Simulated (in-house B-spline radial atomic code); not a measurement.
# Fm¹⁸⁺: ionisation energy by several methods

Aim: the ionisation energy of Fm¹⁸⁺ by several methods, each as the difference of two self-consistent energies (Fm¹⁸⁺ and the next ion, [Xe] 4f14 5d10 5f1 6s2).

Method: Dirac-Coulomb, several functionals; spherical all-electron atom at the radial basis limit. Code: in-house B-spline radial atomic code version 1.

## (1) What is computed

| Item | Value |
| --- | --- |
| element | fermium (Z = 100) |
| charge | +18 |
| electrons | 82 |
| configuration | [Xe] 4f14 5d10 5f2 6s2 |
| nucleus | Fermi, rms radius 5.885 fm |

Outer shells as boxes (Hund's rule):

[Xe] 4f14 5d10 5f2 6s2
```
[Xe] core
4f [↑↓][↑↓][↑↓][↑↓][↑↓][↑↓][↑↓]
5d [↑↓][↑↓][↑↓][↑↓][↑↓]
5f [↑ ][↑ ][  ][  ][  ][  ][  ]
6s [↑↓]
```

The boxes only draw the filling; these runs are spin-restricted and spherical.

## (2) RPBE

Settings, as recorded:

```ini
Z = 100
electrons = 82.0
configuration = [Xe] 4f14 5d10 5f2 6s2
hamiltonian = dirac
method = rpbe,pbe
spin_polarised = False
nucleus = fermi
rms_radius = 5.885171946257791
mass_number = 257
atomic_mass = 257.095105419
speed_of_light = 137.035999084
```

Results of the run (chosen fields of its result record, rounded):

```text
{
  "status": "converged",
  "scf [iteration, energy, orbital gradient]": [
    [1, -34740.9602512, 2.75],
    [2, -34772.8834452, 0.88],
    [3, -34780.9644148, 0.233],
    [4, -34781.4263351, 0.071],
    [5, -34781.4617161, 0.0248],
    [6, -34781.4671757, 0.00822],
    [7, -34781.4677215, 9.78e-05],
    [8, -34781.4677215, 4.1e-06],
    [9, -34781.4677215, 1.39e-07]
  ],
  "energy [hartree]": {"total": -34781.4677215, "kinetic": 44796.1885138, "nuclear": -90649.8697609, "coulomb": 11618.3179598, "xc": -546.104434173},
  "breit [hartree]": {"gaunt": 57.2747, "retardation": -5.97029, "frequency_dependence": -1.491519},
  "qed [hartree]": {"self_energy": 49.34066, "uehling": -14.12712, "wichmann_kroll": 0.819788},
  "recoil [hartree]": 0.04023152,
  "total_with_corrections [hartree]": -34695.5812737,
  "orbitals [hartree, bohr; first row names the columns]": [
    ["name", "occ", "eps", "<r>", "<r^2>", "<1/r>", "r_max", "density_at_nucleus", "small_component", "breit_shift", "self_energy", "hyperfine_A/g_I (MHz)"],
    ["1s1/2", 2.0, -5237.8622, 0.012007, 0.00020518, 143.43, 0.0069208, 4092200.0, 0.15509, 25.287, 18.267, 693210000.0],
    ["2s1/2", 2.0, -1022.2234, 0.049481, 0.0029772, 37.025, 0.042539, 761300.0, 0.037219, 3.6088, 3.2296, 118410000.0],
    ["2p1/2", 2.0, -990.54127, 0.039505, 0.0020047, 37.096, 0.029519, 109070.0, 0.037504, 5.7481, 0.60494, 41597000.0],
    ["2p3/2", 4.0, -775.72597, 0.050891, 0.0031601, 25.118, 0.039551, "-", 0.03049, 3.3955, 0.4212, 2126600.0],
    ["3s1/2", 2.0, -275.33762, 0.12939, 0.019337, 13.326, 0.12071, 184690.0, 0.012934, 0.88622, 0.77022, 28338000.0],
    ["3p1/2", 2.0, -260.51041, 0.12083, 0.017182, 13.257, 0.11102, 29856.0, 0.012926, 1.3237, 0.17518, 10327000.0],
    ["3p3/2", 4.0, -209.92763, 0.14116, 0.023197, 10.075, 0.13072, "-", 0.010854, 0.80365, 0.12227, 527590.0],
    ["3d3/2", 4.0, -186.58323, 0.12111, 0.017217, 9.9778, 0.099841, "-", 0.010748, 0.71969, 0.0015678, 280650.0],
    ["3d5/2", 6.0, -176.86523, 0.12695, 0.01879, 9.3972, 0.10493, "-", 0.010261, 0.5603, 0.021757, 102250.0],
    ["4s1/2", 2.0, -83.70924, 0.27882, 0.087944, 5.7262, 0.26742, 52133.0, 0.0048616, 0.25925, 0.21593, 7971100.0],
    ["4p1/2", 2.0, -76.785196, 0.27559, 0.086638, 5.6232, 0.26244, 8458.5, 0.004767, 0.36796, 0.04776, 2862600.0],
    ["4p3/2", 4.0, -63.00345, 0.31411, 0.11208, 4.5346, 0.29949, "-", 0.0039729, 0.21607, 0.03312, 145050.0],
    ["4d3/2", 4.0, -52.069678, 0.30756, 0.10893, 4.3635, 0.28599, "-", 0.0037562, 0.17772, 0.0011386, 72077.0],
    ["4d5/2", 6.0, -49.61707, 0.31854, 0.11661, 4.1589, 0.29619, "-", 0.0035741, 0.13648, 0.0060561, 26096.0],
    ["5s1/2", 2.0, -29.65023, 0.55991, 0.35016, 2.6364, 0.54124, 14805.0, 0.0017375, 0.075728, 0.061202, 2261500.0],
    ["5p1/2", 2.0, -26.743784, 0.57404, 0.36945, 2.5347, 0.5511, 2317.7, 0.0016438, 0.10086, 0.012961, 779830.0],
    ["5p3/2", 4.0, -22.997145, 0.64582, 0.46663, 2.136, 0.62129, "-", 0.0013701, 0.058388, 0.0090356, 39720.0],
    ["4f5/2", 6.0, -35.238805, 0.30058, 0.10487, 3.9252, 0.24683, "-", 0.0032355, 0.095878, -0.0012014, 13733.0],
    ["4f7/2", 8.0, -34.553937, 0.30579, 0.10837, 3.8486, 0.2512, "-", 0.0031605, 0.076638, 0.00099263, 7226.1],
    ["5d3/2", 4.0, -18.631827, 0.68766, 0.5328, 1.9572, 0.65072, "-", 0.0011901, 0.042265, 0.00032259, 17749.0],
    ["5d5/2", 6.0, -18.030172, 0.70834, 0.56487, 1.8843, 0.67093, "-", 0.0011353, 0.032292, 0.0015256, 6447.4],
    ["5f5/2", 0.85714, -12.868785, 0.80309, 0.73417, 1.5997, 0.7354, "-", 0.00085591, 0.017166, -0.00022998, 2678.6],
    ["5f7/2", 1.1429, -12.736912, 0.8129, 0.75181, 1.5768, 0.74521, "-", 0.00083902, 0.013189, 0.00019763, 1415.5],
    ["6s1/2", 2.0, -13.825817, 1.0454, 1.2112, 1.3427, 1.0315, 4707.3, 0.00066718, 0.024138, 0.019449, 718900.0]
  ],
  "sum_r [bohr^k]": {"-1": 906.7961, "1": 28.0334, "2": 16.53659},
  "density_at_nucleus [bohr^-3]": 10518980.0,
  "radius_at_0.001 [bohr]": 2.024,
  "radius_enclosing [bohr]": {"0.5": 0.2586, "0.9": 0.7555, "0.99": 1.241},
  "slater [hartree]": {
    "F0(5f5/2,5f5/2)": 1.1178,
    "F2(5f5/2,5f5/2)": 0.58307,
    "F4(5f5/2,5f5/2)": 0.39482,
    "F0(5f5/2,5f7/2)": 1.1109,
    "F2(5f5/2,5f7/2)": 0.57969,
    "F4(5f5/2,5f7/2)": 0.39256,
    "G2(5f5/2,5f7/2)": 0.5784,
    "G4(5f5/2,5f7/2)": 0.39182,
    "G6(5f5/2,5f7/2)": 0.29373,
    "F0(5f5/2,6s1/2)": 0.94689,
    "G3(5f5/2,6s1/2)": 0.23278,
    "F0(5f7/2,5f7/2)": 1.1042,
    "F2(5f7/2,5f7/2)": 0.57661,
    "F4(5f7/2,5f7/2)": 0.39061,
    "F6(5f7/2,5f7/2)": 0.29284,
    "F0(5f7/2,6s1/2)": 0.94337,
    "G3(5f7/2,6s1/2)": 0.23892,
    "F0(6s1/2,6s1/2)": 0.85676
  },
  "ionisation_energy [hartree]": 13.2988515,
  "ionisation_energy_with_corrections [hartree]": 13.3040283
}
```

It took 1.6 s on 1 thread, shared host.

The run also solves the next ion with the same method; the record keeps the difference, ionisation_energy. radius_at_0.001 is where the density falls to 0.001 electrons per bohr³.

Radial density 4πr²n(r) and radial functions P(r) = rR(r):

| r (bohr) | 4πr²n | 5f7/2 | 6s1/2 |
| --- | --- | --- | --- |
| 0.00131 | 50.01 | 0.0000 | 0.1325 |
| 0.00199 | 77.67 | 0.0000 | 0.1606 |
| 0.00302 | 112.1 | 0.0000 | 0.1837 |
| 0.00459 | 145.7 | 0.0000 | 0.1899 |
| 0.00696 | 163.3 | 0.0001 | 0.1602 |
| 0.0106 | 154.8 | 0.0003 | 0.0715 |
| 0.0161 | 141.4 | 0.0015 | -0.0804 |
| 0.0244 | 165.9 | 0.0064 | -0.2400 |
| 0.0370 | 197.7 | 0.0248 | -0.2572 |
| 0.0562 | 168.0 | 0.0847 | 0.0165 |
| 0.0853 | 180.9 | 0.2389 | 0.3692 |
| 0.130 | 173.5 | 0.5148 | 0.1458 |
| 0.197 | 128.0 | 0.7203 | -0.4951 |
| 0.299 | 132.1 | 0.4099 | -0.0873 |
| 0.453 | 56.16 | -0.5236 | 0.7578 |
| 0.688 | 40.84 | -1.2404 | -0.2522 |
| 1.05 | 11.08 | -0.9256 | -1.2354 |
| 1.59 | 0.7526 | -0.2550 | -0.5103 |
| 2.41 | 0.003343 | -0.0171 | -0.0369 |
| 3.66 | 6.289e-08 | -0.0001 | -0.0002 |

On the record's full grid the radial density has clear maxima near r = 0.0070, 0.037, 0.10, 0.24 bohr.

X-ray form factor of the spherical density:

| sinθ/λ (1/Å) | f (electrons) |
| --- | --- |
| 0 | 82.000 |
| 0.1 | 80.801 |
| 0.2 | 77.432 |
| 0.3 | 72.489 |
| 0.4 | 66.724 |
| 0.6 | 55.280 |
| 0.8 | 46.060 |
| 1 | 39.241 |
| 1.4 | 29.769 |
| 1.8 | 22.988 |
| 2.5 | 15.911 |
| 4 | 10.268 |
| 6 | 5.893 |

## (3) PW91

The settings differ from step 2 so:

```diff
@@ -4,3 +4,3 @@
 hamiltonian = dirac
-method = rpbe,pbe
+method = pw91,pw91
 spin_polarised = False
```

Results of the run:

```text
{
  "status": "converged",
  "scf [iteration, energy, orbital gradient]": [
    [1, -34742.5431957, 2.77],
    [2, -34774.3840384, 0.88],
    [3, -34782.5610744, 0.235],
    [4, -34783.0256903, 0.0702],
    [5, -34783.061085, 0.0249],
    [6, -34783.0665748, 0.00826],
    [7, -34783.0671255, 0.000109],
    [8, -34783.0671256, 3.77e-06],
    [9, -34783.0671256, 1.2e-07]
  ],
  "energy [hartree]": {"total": -34783.0671256, "kinetic": 44796.780405, "nuclear": -90650.7841947, "coulomb": 11618.6505194, "xc": -547.713855316},
  "breit [hartree]": {"gaunt": 57.28073, "retardation": -5.971584, "frequency_dependence": -1.491829},
  "qed [hartree]": {"self_energy": 49.3313, "uehling": -14.12344, "wichmann_kroll": 0.8196674},
  "recoil [hartree]": 0.04022834,
  "total_with_corrections [hartree]": -34697.1820627,
  "orbitals [hartree, bohr; first row names the columns]": [
    ["name", "occ", "eps", "<r>"],
    ["1s1/2", 2.0, -5238.067, 0.012008],
    ["2s1/2", 2.0, -1022.272, 0.049482],
    ["2p1/2", 2.0, -990.70323, 0.039501],
    ["2p3/2", 4.0, -775.82889, 0.050888],
    ["3s1/2", 2.0, -275.35254, 0.1294],
    ["3p1/2", 2.0, -260.55473, 0.12082],
    ["3p3/2", 4.0, -209.95994, 0.14115],
    ["3d3/2", 4.0, -186.61306, 0.1211],
    ["3d5/2", 6.0, -176.89283, 0.12694],
    ["4s1/2", 2.0, -83.711602, 0.27883],
    ["4p1/2", 2.0, -76.798214, 0.27558],
    ["4p3/2", 4.0, -63.011714, 0.31414],
    ["4d3/2", 4.0, -52.080214, 0.30757],
    ["4d5/2", 6.0, -49.627093, 0.31856],
    ["5s1/2", 2.0, -29.658867, 0.55972],
    ["5p1/2", 2.0, -26.754431, 0.57379],
    ["5p3/2", 4.0, -22.999617, 0.64576],
    ["4f5/2", 6.0, -35.250407, 0.30058],
    ["4f7/2", 8.0, -34.565385, 0.30579],
    ["5d3/2", 4.0, -18.635452, 0.6877],
    ["5d5/2", 6.0, -18.032966, 0.70848],
    ["5f5/2", 0.85714, -12.87511, 0.80362],
    ["5f7/2", 1.1429, -12.743301, 0.81348],
    ["6s1/2", 2.0, -13.844628, 1.0456]
  ],
  "sum_r [bohr^k]": {"-1": 906.805, "1": 28.03492, "2": 16.5406},
  "ionisation_energy [hartree]": 13.3052903,
  "ionisation_energy_with_corrections [hartree]": 13.3104516
}
```

It took 1.7 s on 1 thread, shared host.

## (4) relativistic LDA

The settings differ from step 3 so:

```diff
@@ -4,3 +4,3 @@
 hamiltonian = dirac
-method = pw91,pw91
+method = lda_x_rel,vwn
 spin_polarised = False
```

Results of the run:

```text
{
  "status": "converged",
  "scf [iteration, energy, orbital gradient]": [
    [1, -34628.9522852, 3.16],
    [2, -34662.0860484, 0.868],
    [3, -34670.0264733, 0.236],
    [4, -34670.483073, 0.0731],
    [5, -34670.5199924, 0.0253],
    [6, -34670.5251295, 0.00875],
    [7, -34670.525806, 0.000224],
    [8, -34670.5258064, 5.76e-06],
    [9, -34670.5258064, 8.92e-08]
  ],
  "energy [hartree]": {"total": -34670.5258064, "kinetic": 44406.1871943, "nuclear": -90236.4987697, "coulomb": 11593.7795838, "xc": -433.993814792},
  "qed [hartree]": {"self_energy": 48.72964, "uehling": -13.9129, "wichmann_kroll": 0.8091024},
  "recoil [hartree]": 0.04024311,
  "orbitals [hartree, bohr; first row names the columns]": [
    ["name", "occ", "eps", "<r>"],
    ["1s1/2", 2.0, -5194.4036, 0.012076],
    ["2s1/2", 2.0, -1014.5835, 0.049748],
    ["2p1/2", 2.0, -983.28796, 0.039745],
    ["2p3/2", 4.0, -772.17582, 0.051057],
    ["3s1/2", 2.0, -273.5933, 0.12997],
    ["3p1/2", 2.0, -258.96486, 0.12135],
    ["3p3/2", 4.0, -209.17829, 0.14155],
    ["3d3/2", 4.0, -186.17524, 0.12135],
    ["3d5/2", 6.0, -176.53859, 0.12717],
    ["4s1/2", 2.0, -83.229312, 0.27992],
    ["4p1/2", 2.0, -76.395767, 0.27658],
    ["4p3/2", 4.0, -62.806452, 0.31503],
    ["4d3/2", 4.0, -51.99965, 0.30812],
    ["4d5/2", 6.0, -49.565014, 0.3191],
    ["5s1/2", 2.0, -29.557114, 0.56097],
    ["5p1/2", 2.0, -26.678046, 0.5749],
    ["5p3/2", 4.0, -22.950739, 0.64685],
    ["4f5/2", 6.0, -35.276865, 0.30074],
    ["4f7/2", 8.0, -34.59366, 0.30594],
    ["5d3/2", 4.0, -18.624801, 0.6883],
    ["5d5/2", 6.0, -18.023363, 0.70921],
    ["5f5/2", 0.85714, -12.890464, 0.80379],
    ["5f7/2", 1.1429, -12.758618, 0.81369],
    ["6s1/2", 2.0, -13.836198, 1.0472]
  ],
  "sum_r [bohr^k]": {"-1": 902.6564, "1": 28.07768, "2": 16.5863},
  "ionisation_energy [hartree]": 13.3209987
}
```

It took 1.6 s on 1 thread, shared host.

## (5) LDA (PW92)

The settings differ from step 4 so:

```diff
@@ -4,3 +4,3 @@
 hamiltonian = dirac
-method = lda_x_rel,vwn
+method = lda,pw
 spin_polarised = False
```

Results of the run:

```text
{
  "status": "converged",
  "scf [iteration, energy, orbital gradient]": [
    [1, -34722.8051099, 2.8],
    [2, -34754.5494746, 0.885],
    [3, -34762.8909369, 0.236],
    [4, -34763.3588919, 0.0729],
    [5, -34763.3947156, 0.0255],
    [6, -34763.4001724, 0.00843],
    [7, -34763.4007479, 0.000125],
    [8, -34763.400748, 3.73e-06],
    [9, -34763.400748, 8.73e-08]
  ],
  "energy [hartree]": {"total": -34763.400748, "kinetic": 44753.5587448, "nuclear": -90605.5048556, "coulomb": 11616.4189373, "xc": -527.873574458},
  "breit [hartree]": {"gaunt": 57.22925, "retardation": -5.968738, "frequency_dependence": -1.490001},
  "qed [hartree]": {"self_energy": 49.23697, "uehling": -14.08944, "wichmann_kroll": 0.81817},
  "recoil [hartree]": 0.04019982,
  "total_with_corrections [hartree]": -34677.6243391,
  "orbitals [hartree, bohr; first row names the columns]": [
    ["name", "occ", "eps", "<r>"],
    ["1s1/2", 2.0, -5234.0053, 0.012016],
    ["2s1/2", 2.0, -1021.5514, 0.049511],
    ["2p1/2", 2.0, -990.24099, 0.039518],
    ["2p3/2", 4.0, -775.63682, 0.050899],
    ["3s1/2", 2.0, -275.16245, 0.12948],
    ["3p1/2", 2.0, -260.44484, 0.12087],
    ["3p3/2", 4.0, -209.91935, 0.1412],
    ["3d3/2", 4.0, -186.6016, 0.12112],
    ["3d5/2", 6.0, -176.88636, 0.12697],
    ["4s1/2", 2.0, -83.630628, 0.27901],
    ["4p1/2", 2.0, -76.754472, 0.27567],
    ["4p3/2", 4.0, -62.976377, 0.31438],
    ["4d3/2", 4.0, -52.071064, 0.30771],
    ["4d5/2", 6.0, -49.618545, 0.31874],
    ["5s1/2", 2.0, -29.659737, 0.55943],
    ["5p1/2", 2.0, -26.764279, 0.57336],
    ["5p3/2", 4.0, -22.989873, 0.64583],
    ["4f5/2", 6.0, -35.262868, 0.30063],
    ["4f7/2", 8.0, -34.577755, 0.30584],
    ["5d3/2", 4.0, -18.635579, 0.68778],
    ["5d5/2", 6.0, -18.030548, 0.70879],
    ["5f5/2", 0.85714, -12.883291, 0.80406],
    ["5f7/2", 1.1429, -12.751295, 0.81398],
    ["6s1/2", 2.0, -13.868047, 1.0449]
  ],
  "sum_r [bohr^k]": {"-1": 906.3509, "1": 28.04025, "2": 16.54633},
  "ionisation_energy [hartree]": 13.3136222,
  "ionisation_energy_with_corrections [hartree]": 13.3187534
}
```

It took 1.9 s on 1 thread, shared host.

## (6) Results

| method | rung | total energy (hartree) | ΔSCF (eV) | −ε highest (eV) | ΔSCF less tabulated (eV) |
| --- | --- | --- | --- | --- | --- |
| relativistic LDA | LDA | -34670.5258 | 362.48 | 347.18 (5f7/2) | -14.52 |
| LDA (PW92) | LDA | -34763.4007 | 362.28 | 346.98 (5f7/2) | -14.72 |
| RPBE | GGA | -34781.4677 | 361.88 | 346.59 (5f7/2) | -15.12 |
| PW91 | GGA | -34783.0671 | 362.06 | 346.76 (5f7/2) | -14.94 |

**Reading.** The tabulated ionisation energy is 377 ± 19 eV (tabulated theoretical; NIST Atomic Spectra Database). relativistic LDA comes nearest (-14.52 eV) and RPBE is farthest (-15.12 eV, 4.0 %). The table's own uncertainty is as large as these misses, so the order means little. All methods miss on the same side by much the same amount, which points to something that they share. Open shells are averaged (over orientations, and over spins where the run is restricted), while tables refer to the lowest levels. For the semilocal functionals minus the highest level recovers only 96 % of their own ΔSCF value, a mark of self-interaction.

What each method cost (CPU seconds, one thread, shared host; runs marked * also made radial tables):

| method | CPU time | miss (eV) |
| --- | --- | --- |
| relativistic LDA | 1.6 s | -14.52 |
| RPBE* | 1.6 s | -15.12 |
| PW91* | 1.7 s | -14.94 |
| LDA (PW92) | 1.9 s | -14.72 |
